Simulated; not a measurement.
# TiS(100) (P-6m2 bulk, slab 9 Å thick): what a tunnelling microscope would see

The task: relax TiS(100) (P-6m2 bulk, slab 9 Å thick) and compute the vacuum tail of its states by energy, as an STM tip samples it.

Computed with an electronic-structure code (DFT PBE, scalar-relativistic, plane waves, PAW, unless a step's input says otherwise).

## 1. The structure to begin with

The structure is orthorhombic, space group Pmm2 (No. 25). Conventional cell: a = 3.217 Å, b = 3.267 Å, c = 29.432 Å, α = 90.00°, β = 90.00°, γ = 90.00°. Ti (site symmetry mm2) is surrounded by 4 S at 2.48 Å. S (site symmetry mm2) is surrounded by 6 Ti at 2.48 Å. Ti (site symmetry mm2) has 6 S at 2.48 Å as nearest neighbours. S (site symmetry mm2) is surrounded by 4 Ti at 2.48 Å.

As a file:

```cif
data_structure
_symmetry_space_group_name_H-M 'P 1'
_symmetry_Int_Tables_number 1
_cell_length_a 3.2171
_cell_length_b 3.2672
_cell_length_c 29.4315
_cell_angle_alpha 90.000
_cell_angle_beta 90.000
_cell_angle_gamma 90.000
_cell_volume 309.35
loop_
_atom_site_label
_atom_site_type_symbol
_atom_site_fract_x
_atom_site_fract_y
_atom_site_fract_z
_atom_site_occupancy
Ti1 Ti 0.00000 0.00000 0.33977 1
S1 S 0.50000 0.50000 0.37182 1
Ti2 Ti 0.00000 0.50000 0.43591 1
S2 S 0.50000 0.00000 0.46795 1
Ti3 Ti 0.00000 0.00000 0.53205 1
S3 S 0.50000 0.50000 0.56409 1
Ti4 Ti 0.00000 0.50000 0.62818 1
S4 S 0.50000 0.00000 0.66023 1
```

Slab cut from the bulk at the bulk's listed lattice constants, lower half held.

## 2. Relaxing the atoms

Contents of input.yaml:

```yaml
crystal:
  lattice:
    - [3.21706211, 0.0, 0.0]
    - [0.0, 3.26717078, 0.0]
    - [0.0, 0.0, 29.4315098739]
  atoms:
    - { symbol: Ti, position: [0.0, 0.99999999, 0.339771899], spin: 1.0 }
    - { symbol: S, position: [0.5, 0.5, 0.3718175192] }
    - { symbol: Ti, position: [0.0, 0.49999999, 0.4359087596], spin: 1.0 }
    - { symbol: S, position: [0.5, 0.0, 0.4679543798] }
    - { symbol: Ti, position: [0.0, 0.99999999, 0.5320456202], spin: 1.0 }
    - { symbol: S, position: [0.5, 0.5, 0.5640912404] }
    - { symbol: Ti, position: [0.0, 0.49999999, 0.6281824808], spin: 1.0 }
    - { symbol: S, position: [0.5, 0.0, 0.660228101] }
basis:
  ecutwfc: 420.0
  fft_grid_basis: typed
kpoints:
  mp_grid: { grid: [8, 8, 1] }
hamiltonian:
  xc: pbe
  pseudopotentials: { kind: paw }
scf:
  occupations: { method: gaussian, width: 0.05 }
output:
  forces: true
  eigenvalues: true
  populations: true
efield:
  axis: 3
  dipole_correction: true
  ramp_width: 0.04
magnetization:
  spin_polarized: true
relax:
  adjacent_minimum: "off"
  f_tol: 0.04
  max_steps: 40
  constraints: [{ sites: [0, 1, 2, 3] }]
```

Command:

```sh
> dft run input.yaml --threads 1 --pin off --max-ram 2211MiB --backend cpu --events-out ev --progress --plain --runs-dir out
```

Log:

```text
Warning: RAYON_NUM_THREADS=1 ignored (pool sized by the plan → 1); use --threads N
Engine: dft, aarch64-unknown-linux-gnu
Pseudopotentials: kind: paw
Pseudopotential: Ti, paw, valence charge 12, recommended cutoff 420 eV (normal), Ti.paw
Pseudopotential: S, paw, valence charge 6, recommended cutoff 420 eV (normal), S.paw
Functional definition: PBE
  parameter kappa = 0.804
  parameter beta = 0.06672455060314922
  exchange = pbe_x(kappa = kappa, mu = beta*pi^2/3)
  correlation = pbe_c(beta = beta)
Crystal: 8 atoms, lattice volume = 309.346 Å³
Basis set: ecut = 420 eV, 6087 PW (Γ), exchange–correlation on 48×48×400 points (8 copies of the dense FFT grid, shifted against one another)
Bands: 46, of which v1, the nominal top of the filled ones, is band 36 counted from 1 (35 counted from 0)
Symmetry: 4 space group operations
k-points: 25 of 64
Non-local potential: Ti, projectors of the file, l = 0: 3, l = 1: 2, l = 2: 3, l = 3: 1
Non-local potential: S, projectors of the file, l = 0: 2, l = 1: 2, l = 2: 2
PAW form: soft (Blöchl's): semilocal exchange-correlation on the pseudo side does not see the compensation charge
PAW one-centre angular grid: Ti, 590 points (default); XC on 64 Gauss nodes
PAW one-centre angular grid: S, 110 points (default); XC on 64 Gauss nodes
Initial density: superposition of atomic densities (neutral atoms: chi_scale 0, normalization atom)
Starting moments: Σ|m| = 4 μB on 4 of 8 sites
Initial wavefunctions: pseudopotential atomic-orbital guess
Functional: x = pbe(κ = 0.804, μ = 0.2195149727645171), c = pbe(β = 0.06672455060314922)
SCF iter   1: F=—  HF=-13617.399560 eV  |F-HF|=—  |Δ(HF+E_count)|=         —  Δρ=2.59e-2 (↑2.59e-2 ↓1.50e-2)  dr2=1.49e1  dr2_m=6.48e-1  M=1.788 μB ∫|m|=2.111 μB  β_m=0.54  ethr=3.10e-3  p=-0.000 e·Å  D=-4.11e-8 V/Å  ΔV_dip=0.00 eV  dr2_dipole=4.18e0  V_vac-E_F(+/−)=6.08/6.08 eV  ⟨swp⟩=7.6  Hψ=10861  notcnv=0
Mixer restart at iter 1: flushing history
efield: sawtooth ramp at fractional position 0.9800 (placed from the atoms, in the widest stretch of the axis that holds none; the zero of the levels goes with the place), width 0.0400; the density the first Hamiltonian is built on has a dipole p = -0.000 e·Å; the dipole correction subtracts the counter field D = -4.11e-8 V/Å, which shifts the + side's vacuum level by +0.00 eV against the − side's; the planar-averaged density in the ramp window peaks in size at 5.2e-7 e/Å³
preconditioner: auto → LDOS  [metal: Δε(μ)=0.028 eV  Ē_g=8.186 eV  σ=0.050 eV  W_gap=0.31  n_scr=56 (ndim 8)  ℏωp=13.4 eV  f_vac=0.547  D(μ)=4.55/eV (n_scr^D=14)]
spin=Collinear: LDOS preconditioning applied to the charge; magnetization (m = ρ↑ − ρ↓) channel mixes plain (no charge-response kernel on spin).
SCF iter   2: F=—  HF=-13616.635078 eV  |F-HF|=—  |Δ(HF+E_count)|=   7.64e-1  Δρ=1.57e-2 (↑1.57e-2 ↓9.72e-3)  dr2=5.29e0  dr2_m=2.05e-1  M=1.709 μB ∫|m|=2.011 μB  β_m=0.52  ethr=3.10e-3  p=-0.024 e·Å  D=-1.41e-2 V/Å  ΔV_dip=0.42 eV  dr2_dipole=1.56e0  V_vac-E_F(+/−)=5.44/5.02 eV  ⟨swp⟩=2.5  Hψ=3577  notcnv=0  defer=185
density mixer auto → msr1: a metal under ldos (density of states about μ 1.44 of a free-electron gas's, 56 screened modes)
SCF iter   3: F=—  HF=-13616.577055 eV  |F-HF|=—  |Δ(HF+E_count)|=   5.80e-2  Δρ=3.72e-3 (↑3.72e-3 ↓2.87e-3)  dr2=3.17e-1  dr2_m=7.83e-3  M=1.375 μB ∫|m|=1.583 μB  β_m=0.61  ethr=3.10e-3  p=-0.089 e·Å  D=-5.23e-2 V/Å  ΔV_dip=1.54 eV  dr2_dipole=1.18e-1  V_vac-E_F(+/−)=5.05/3.51 eV  ⟨swp⟩=3.4  Hψ=3614  notcnv=0  defer=185
SCF iter   4: F=—  HF=-13616.674015 eV  |F-HF|=—  |Δ(HF+E_count)|=   9.70e-2  Δρ=2.35e-3 (↑2.23e-3 ↓2.35e-3)  dr2=5.54e-2  dr2_m=9.82e-3  M=1.375 μB ∫|m|=1.525 μB  β_m=0.72  ethr=4.40e-4  p=-0.072 e·Å  D=-4.23e-2 V/Å  ΔV_dip=1.24 eV  dr2_dipole=1.72e-2  V_vac-E_F(+/−)=4.90/3.66 eV  ⟨swp⟩=3.7  Hψ=4543  notcnv=0  defer=185
SCF iter   5: F=—  HF=-13616.744443 eV  |F-HF|=—  |Δ(HF+E_count)|=         —  Δρ=3.16e-3 (↑3.16e-3 ↓2.71e-3)  dr2=2.47e-2  dr2_m=2.14e-2  M=1.436 μB ∫|m|=1.536 μB  β_m=0.72  ethr=7.70e-5  p=-0.068 e·Å  D=-3.96e-2 V/Å  ΔV_dip=1.17 eV  dr2_dipole=1.94e-3  V_vac-E_F(+/−)=4.93/3.76 eV  ⟨swp⟩=2.7  Hψ=4356  notcnv=0  defer=185
SCF iter   6: F=—  HF=-13616.749799 eV  |F-HF|=—  |Δ(HF+E_count)|=   5.36e-3  Δρ=1.96e-3 (↑1.96e-3 ↓1.71e-3)  dr2=6.59e-3  dr2_m=8.59e-3  M=1.533 μB ∫|m|=1.646 μB  β_m=0.86  ethr=3.43e-5  p=-0.069 e·Å  D=-4.04e-2 V/Å  ΔV_dip=1.19 eV  dr2_dipole=8.04e-5  V_vac-E_F(+/−)=4.89/3.70 eV  ⟨swp⟩=2.9  Hψ=4432  notcnv=0  defer=185
SCF iter   7: F=—  HF=-13616.753298 eV  |F-HF|=—  |Δ(HF+E_count)|=   3.50e-3  Δρ=1.24e-3 (↑1.24e-3 ↓1.01e-3)  dr2=2.35e-2  dr2_m=1.39e-3  M=1.571 μB ∫|m|=1.728 μB  β_m=0.71  ethr=9.16e-6  p=-0.066 e·Å  D=-3.84e-2 V/Å  ΔV_dip=1.13 eV  dr2_dipole=1.39e-3  V_vac-E_F(+/−)=4.85/3.72 eV  ⟨swp⟩=3.1  Hψ=5073  notcnv=0  defer=180
SCF iter   8: F=—  HF=-13616.751152 eV  |F-HF|=—  |Δ(HF+E_count)|=   2.15e-3  Δρ=3.90e-4 (↑3.90e-4 ↓2.45e-4)  dr2=1.65e-3  dr2_m=1.70e-4  M=1.589 μB ∫|m|=1.787 μB  β_m=0.62  ethr=9.16e-6  p=-0.068 e·Å  D=-3.97e-2 V/Å  ΔV_dip=1.17 eV  dr2_dipole=4.06e-6  V_vac-E_F(+/−)=4.88/3.71 eV  ⟨swp⟩=2.6  Hψ=4435  notcnv=0  defer=184
SCF iter   9: F=—  HF=-13616.751084 eV  |F-HF|=—  |Δ(HF+E_count)|=   6.76e-5  Δρ=1.81e-4 (↑1.81e-4 ↓1.45e-4)  dr2=1.78e-4  dr2_m=5.76e-5  M=1.590 μB ∫|m|=1.794 μB  β_m=0.77  ethr=2.29e-6  p=-0.070 e·Å  D=-4.10e-2 V/Å  ΔV_dip=1.21 eV  dr2_dipole=5.76e-6  V_vac-E_F(+/−)=4.89/3.69 eV  ⟨swp⟩=2.0  Hψ=3129  notcnv=0  defer=184
SCF iter  10: F=—  HF=-13616.751176 eV  |F-HF|=—  |Δ(HF+E_count)|=   9.18e-5  Δρ=8.45e-5 (↑8.45e-5 ↓6.20e-5)  dr2=8.28e-5  dr2_m=7.92e-6  M=1.590 μB ∫|m|=1.797 μB  β_m=0.80  ethr=2.47e-7  p=-0.071 e·Å  D=-4.17e-2 V/Å  ΔV_dip=1.23 eV  dr2_dipole=2.67e-6  V_vac-E_F(+/−)=4.89/3.66 eV  ⟨swp⟩=2.9  Hψ=3513  notcnv=0  defer=184
SCF iter  11: F=—  HF=-13616.751204 eV  |F-HF|=—  |Δ(HF+E_count)|=   2.76e-5  Δρ=3.99e-5 (↑3.99e-5 ↓2.45e-5)  dr2=1.53e-5  dr2_m=1.93e-6  M=1.592 μB ∫|m|=1.803 μB  β_m=0.79  ethr=1.15e-7  p=-0.072 e·Å  D=-4.22e-2 V/Å  ΔV_dip=1.24 eV  dr2_dipole=2.30e-6  V_vac-E_F(+/−)=4.89/3.65 eV  ⟨swp⟩=2.2  Hψ=3389  notcnv=0  defer=184
SCF iter  12: F=-13616.751195 eV  HF=-13616.751208 eV  |F-HF|=1.26e-5  |Δ(HF+E_count)|=   3.98e-6  Δρ=1.82e-5 (↑1.82e-5 ↓1.31e-5)  dr2=1.04e-5  dr2_m=2.36e-7  M=1.592 μB ∫|m|=1.804 μB  ethr=2.13e-8  p=-0.072 e·Å  D=-4.23e-2 V/Å  ΔV_dip=1.24 eV  dr2_dipole=4.11e-6  V_vac-E_F(+/−)=4.89/3.65 eV  ⟨swp⟩=12.8  Hψ=12452  notcnv=0
SCF 1 converged in 12 iterations: F = -13616.751195 eV  dr2 = 1.04e-5
relax step   1: F+E_penalty+E_count = -13616.75119494 eV  Δ(F+E_penalty+E_count) = +0.000e0 eV  max|allowed force component| = 1.755e-1 eV/Å  Δτ_max = 0.0000 Å  (12 SCF iters, dr2 threshold 4.00e-5 eV, accepted)
[... 17 lines left out ...]
relax step   2: F+E_penalty+E_count = -13616.75359320 eV  Δ(F+E_penalty+E_count) = -2.398e-3 eV  max|allowed force component| = 2.962e-2 eV/Å  Δτ_max = 0.0322 Å  (7 SCF iters, dr2 threshold 1.93e-6 eV, accepted)
[... 9 lines left out ...]
relax step   3: F+E_penalty+E_count = -13616.75359325 eV  Δ(F+E_penalty+E_count) = -5.307e-8 eV  max|allowed force component| = 2.964e-2 eV/Å  Δτ_max = 0.0000 Å  (3 SCF iters, accepted)
SCF converged after 3 iterations
Magnetization: 1.5901 μB (36.7951 up, 35.2049 down)
Absolute magnetization: 1.8107 μB (∫|ρ↑−ρ↓|, with the PAW one-centre terms)
Spin contamination: 0.0709 ħ² per cell (⟨S²⟩ above its minimum at these occupations)
Per-site moments (μB) at R_I (Å): [(0.9166200627252483, 1.0225930049403975), (-0.0030598591082262954, 1.0225930049403975), (-0.024854199345919786, 1.0225930049403973), (0.003410021123309468, 1.0225930049403973), (0.03089134971487656, 1.022017627314223), (-0.001137818972067019, 1.022017627314223), (-0.020491327997248964, 1.0231014005747838), (0.002345680180980716, 1.0271780289890857)]
Free energy (F): -13616.753593 eV
Harris-Foulkes:  -13616.753593 eV  (|F-HF|=5.38e-8)
Internal energy: -13616.749827 eV  (E = F + TS)
E sigma→0 (E₀):  -13616.751710 eV
Entropy (-TS):   -0.003767 eV (-0.471 meV/atom)
Fermi energy:    2.651393 eV
Dipole field:    D = -0.043750 V/Å  (p = -0.074794 e·Å, saw-weighted, corrected)
Work function:   Φ+ = 4.9338 eV   Φ− = 3.6461 eV
Levels:          The Fermi level and band energies are counted from a zero that moves with the ramp; work functions are not
--- Per-component energies (eV) ---
  E_band       = -1303.671873
  E_kinetic    = 1528.879471
  E_local      = -87970.829946  (includes V_loc(G=0)·N_el)
  E_nonlocal   = 146.308472
  E_hartree    = 43271.497993
  E_xc         = -784.221014
  E_vxc        = -845.909061  (∫ρ·V_xc dr)
  E_paw        = -6592.835752  (= ΣΔE_a)
  E_vpaw       = -704.655638  (= ΣTr[D̂ρ^β])
  E_aug_tail   = 0.000484  (compensation charges beyond the density's cutoff)
  E_efield     = 0.001636  (sawtooth field / dipole correction)
  E_vefield    = -0.478420  (∫n·V_field dr)
  E_ewald      = 36784.448830
  E_smearing   = -0.003767  (= −TS)
  E_closure    = -0.000000  (closes the sum)
  Σ components = -13616.753593   (vs F -13616.753593, Δ=0.00e0)
--- Forces (eV/Å), atoms counted from 1 ---
  atom   1  Ti     0.00000000     0.00000000     0.85202942
  atom   2  S     -0.00000000    -0.00000000    -0.79106372
  atom   3  Ti     0.00000000    -0.00000000    -0.12109228
  atom   4  S      0.00000000     0.00000000     0.04492427
  atom   5  Ti    -0.00000000    -0.00000000     0.01998491
  atom   6  S      0.00000000    -0.00000000     0.02964248
  atom   7  Ti     0.00000000    -0.00000000    -0.01077957
  atom   8  S     -0.00000000     0.00000000    -0.02372685
  max |Σ_I F_I| component: 8.13e-5 eV/Å
--- Band table (eV; the first three rows and the last of 50) ---
  k-point 0 ↑: bands = ["-54.9586", "-54.8807", "-54.6121", "-54.5852", "-31.3159", "-31.2505", "-31.2195", "-31.1480", "-31.0707", "-31.0124", "-30.9459", "-30.9087", "-30.9077", "-30.8034", "-30.7888", "-30.7637", "-12.9780", "-12.4838", "-11.8460", "-11.0600", "-4.4710", "-3.3722", "-1.9512", "-1.0498", "-0.7770", "-0.7610", "-0.5714", "-0.4824", "-0.4176", "-0.3775", "0.5027", "0.5989", "0.7889", "0.8437", "0.9354", "1.1016", "1.6512", "3.4138", "3.5474", "3.7027", "3.7980", "3.8597", "4.1872", "4.2230", "4.4098", "4.4155"]
[... 3 lines left out ...]
--- Relaxed structure (3 steps of the walk, 3 accepted, 0 SCFs on fresh bases) ---
  F+E_penalty+E_count = -13616.75359325 eV   max|allowed force component| = 2.964e-2 eV/Å
  atoms:
    - { symbol: Ti, position: [0.0, 1.0, 0.33977189899999993] }
    - { symbol: S, position: [0.49999999999999994, 0.5, 0.3718175192] }
    - { symbol: Ti, position: [0.0, 0.5, 0.4359087595999999] }
    - { symbol: S, position: [0.49999999999999994, 1.3877787807814457e-17, 0.46795437979999993] }
    - { symbol: Ti, position: [-1.1973222017695117e-34, 1.0, 0.5322284801258251] }
    - { symbol: S, position: [0.49999999999999994, 0.5, 0.5641493222565286] }
    - { symbol: Ti, position: [-1.1973222017695117e-34, 0.5, 0.6282955858011752] }
    - { symbol: S, position: [0.49999999999999994, 1.3877787807814457e-17, 0.6613211144547915] }
--- Löwdin populations: 8 sites ---
  site symbol       q [e]    m [muB]
     0     Ti     11.5817     1.5403
     1      S      6.2746    -0.0246
     2     Ti     11.5851    -0.0384
     3      S      6.2338     0.0032
     4     Ti     11.5781     0.0459
     5      S      6.2141    -0.0019
     6     Ti     11.3944    -0.0295
     7      S      6.3845     0.0033
  spilling = 0.010468 (of n_electrons = 72.000000)
```

Run time: 7.5 min. Hardware: 1 thread of Arm Neoverse N1, shared host; peak memory 0.86 GiB.

Relaxation path:

```
step  E - E(step 1) (eV/cell)  largest force component (eV/Å)
   1                   0.0000                          0.1755
   2                  -0.0024                          0.0296
   3                  -0.0024                          0.0296
```

Step 1 is the start.

A dipole layer in the vacuum cancels the field that periodic copies would set up if the slab's two faces differ.

Atoms 1, 2, 3, 4, counted from 1, stay fixed.

Read from this run: work function 4.93 eV (top face), 3.65 eV (bottom face); dipole along +c -0.075 e·Å per cell.

(Continued in part 2 of 2.)
